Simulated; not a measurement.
# EuMg2Sb2 (P-3m1): cell relaxations under several functionals

Wanted for EuMg2Sb2 (P-3m1): cell relaxations under several functionals.

All numbers are computed with an electronic-structure code through its Python package. The levels of theory stand in the script.

## Step 1: The structure

Symmetry: P-3m1, No. 164, trigonal system. The conventional cell has a = 4.695 Å, b = 4.695 Å, c = 7.724 Å, α = 90.00°, β = 90.00°, γ = 120.00°. Around Eu (site symmetry -3m) lie 6 Sb at 3.34 Å. Around Mg (site symmetry 3m) lie 4 Sb at 2.86 to 2.92 Å. Around Sb (site symmetry 3m) lie 4 Mg at 2.86 to 2.92 Å.

The script holds or builds the structure itself.

## Step 2: The script

Contents of eumg2sb2.py:

```python
"""Relaxed cell of EuMg2Sb2 under several functionals."""

from dataclasses import dataclass

import dft as az
import numpy as np


@dataclass(frozen=True)
class Options:
    mesh: tuple[int, ...] = (7, 7, 4)
    smearing: str = "Marzari-Vanderbilt"
    sigma: float = 0.3
    scf_tol: float = 1e-09
    fmax: float = 0.01


cfg = Options()

def edges_and_angles(cell):
    cell = np.asarray(cell)
    a, b, c = np.linalg.norm(cell, axis=1)
    cosines = cell[1] @ cell[2] / (b * c), cell[0] @ cell[2] / (a * c), cell[0] @ cell[1] / (a * b)
    return (a, b, c, *np.degrees(np.arccos(cosines)))

lattice = az.Lattice.of(
    (4.695, 0.0, 0.0),
    (-2.3475, 4.065989, 0.0),
    (0.0, 0.0, 7.724),
)
sites = [
    ("Eu", (0.0, 0.0, 0.0)),
    ("Mg", (1 / 3, 2 / 3, 0.6308)),
    ("Mg", (2 / 3, 1 / 3, 0.3692)),
    ("Sb", (2 / 3, 1 / 3, 0.7471)),
    ("Sb", (1 / 3, 2 / 3, 0.2529)),
]
system = az.Crystal(lattice=lattice)
for symbol, position in sites:
    system = system.atom(symbol, position)
system = system.moments(Eu=7)

setup = (
    system.calculation()
    .basis(47 * az.Ry, density_ratio=8)
    .kpoints(*cfg.mesh, center="gamma")
    .occupations(cfg.smearing, width=cfg.sigma)
    .spin("collinear")
    .scf(tolerance=cfg.scf_tol)
    .relax(cell=True, force_tolerance=cfg.fmax, density_extrapolation="transplant")
)

levels = [("blyp", "d3bj"), ("pbesol", "none"), ("lda", "none")]
print("level            a       b       c    alpha   beta  gamma  V/atom  steps")
for name, dispersion in levels:
    seen = []
    run = setup.functional(name, dispersion=dispersion).session().plan()
    result = run.execute(on_event=lambda e: seen.append(e) if e["event"] == "relax_step" else None)
    cell = result.lattice.cell_ang
    label = name if dispersion == "none" else f"{name}+{dispersion}"
    print("{:13s} {:7.4f} {:7.4f} {:7.4f} {:6.2f} {:6.2f} {:6.2f}".format(label, *edges_and_angles(cell)), f"{abs(np.linalg.det(cell)) / len(result.lattice.sites):7.3f} {len(seen):5d}")
```

## Step 3: The run

Launch:

```
$ python eumg2sb2.py
```

Output:

```text
level            a       b       c    alpha   beta  gamma  V/atom  steps
DeckWarning: relax.cell: scf.convergence.dr2_threshold = 1e-9 eV is looser than the 5e-10 eV advised for a relaxation that steers and ends on the stress (1e-10 eV for each atom of the cell: 5). What an SCF threshold leaves in a stress goes as its square root, [...]
RunWarning: the Fermi level jumped to and fro: from 9.072603 eV (rising_crossing) to 9.533265 eV (stationary_minimum) at iteration 13, and from 9.040253 eV (rising_crossing) to 9.468886 eV (stationary_minimum) at iteration 15. From the next iteration the [...]
blyp+d3bj      4.6090  4.6090  7.4959  90.00  90.00 120.00  27.580     5
pbesol         4.6691  4.6691  7.4938  90.00  90.00 120.00  28.296     5
lda            4.6153  4.6153  7.3891  90.00  90.00 120.00  27.262     6
```

(Warnings from the package without file and line, shortened.)

It took 10 min on 1 thread of Arm Neoverse V2, shared host; peak memory 1.2 GiB.

## Step 4: The engine's runs

One row for each of the 3 runs:

```csv
run,functional,dispersion,energy (eV/atom),final volume (Å³/atom),moment (μB/cell),SCF cycles in all,CPU time (s)
1,blyp,d3bj,-5130.3360,27.58,6.99,82,220
2,pbesol,none,-5061.6631,28.30,6.98,67,190
3,lda,none,-5008.8511,27.26,6.98,81,210
```

Energies are free energies F = E - TS of the smeared occupations. Totals under unlike functionals or potentials can't be compared directly.

## Step 5: How the relaxation of run 1 went

The steps of the relaxation:

| step | E - E(step 1) (eV/cell) | largest force component (eV/Å) | pressure (GPa) | volume (Å³) |
| --- | --- | --- | --- | --- |
| 1 | 0.0000 | 0.0446 | -2.60 | 147.45 |
| 2 | -0.0790 | 0.0606 | 0.51 | 136.51 |
| 3 | -0.0835 | 0.0076 | -0.05 | 138.05 |
| 4 | -0.0835 | 0.0030 | 0.00 | 137.90 |
| 5 | -0.0833 | 0.0031 | 0.00 | 137.90 |

Step 1 is the start. Step 5 repeats the geometry before it on a plane-wave basis chosen anew for that cell, so its energy need not be comparable with the rows above.

|  | before | after | change |
| --- | --- | --- | --- |
| a (Å) | 4.695 | 4.609 | -1.8 % |
| b (Å) | 4.695 | 4.609 | -1.8 % |
| c (Å) | 7.724 | 7.496 | -3.0 % |
| volume (Å³/atom) | 29.49 | 27.58 | -6.5 % |
| shortest distance (Å) | 2.856 | 2.807 | -1.7 % |
| space group (0.01 Å) | P-3m1 | P-3m1 | same |

The run keeps the 12 symmetry operations of the start, so it could not have lowered the symmetry.

## Step 6: The relaxation of run 3, step by step

Relaxation path:

```csv
step,E - E(step 1) (eV/cell),largest force component (eV/Å),pressure (GPa),volume (Å³)
1,0.0000,0.1585,-2.87,147.45
2,-0.1152,0.1093,0.44,135.04
3,-0.1231,0.0370,0.01,136.38
4,-0.1233,0.0106,-0.03,136.38
5,-0.1233,0.0001,0.00,136.31
6,-0.1230,0.0001,0.00,136.31
```

Step 1 is the start. Step 6 repeats the geometry before it on a plane-wave basis chosen anew for that cell, so its energy need not be comparable with the rows above.

|  | before | after | change |
| --- | --- | --- | --- |
| a (Å) | 4.695 | 4.615 | -1.7 % |
| b (Å) | 4.695 | 4.615 | -1.7 % |
| c (Å) | 7.724 | 7.389 | -4.3 % |
| volume (Å³/atom) | 29.49 | 27.26 | -7.6 % |
| shortest distance (Å) | 2.856 | 2.812 | -1.5 % |
| space group (0.01 Å) | P-3m1 | P-3m1 | same |

The run keeps the 12 symmetry operations of the start, so it could not have lowered the symmetry.

## Step 7: Summary of results

| quantity | value |
| --- | --- |
| runs compared | 3 |
| relaxed volume | 27.26 (lda) to 28.30 Å³/atom (pbesol) |

In words: From smallest to largest: LDA (27.26 Å³ an atom, -7.6 % against the start), BLYP+D3BJ (27.58 Å³ an atom, -6.5 % against the start) and PBEsol (28.30 Å³ an atom, -4.0 % against the start). The spread is 3.8 % in volume. In run 1, over 3 moves the cell shrank by 6.5 % in volume, and the space group stayed P-3m1. In run 3, the volume shrank by 7.6 % over 4 moves, and the space group stayed P-3m1. Open f shells: without a Hubbard U, without spin-orbit coupling; the state reached hangs on the start and needn't be the lowest. BLYP and dispersion corrections can be several per cent off in the lattices and pressures of metals.
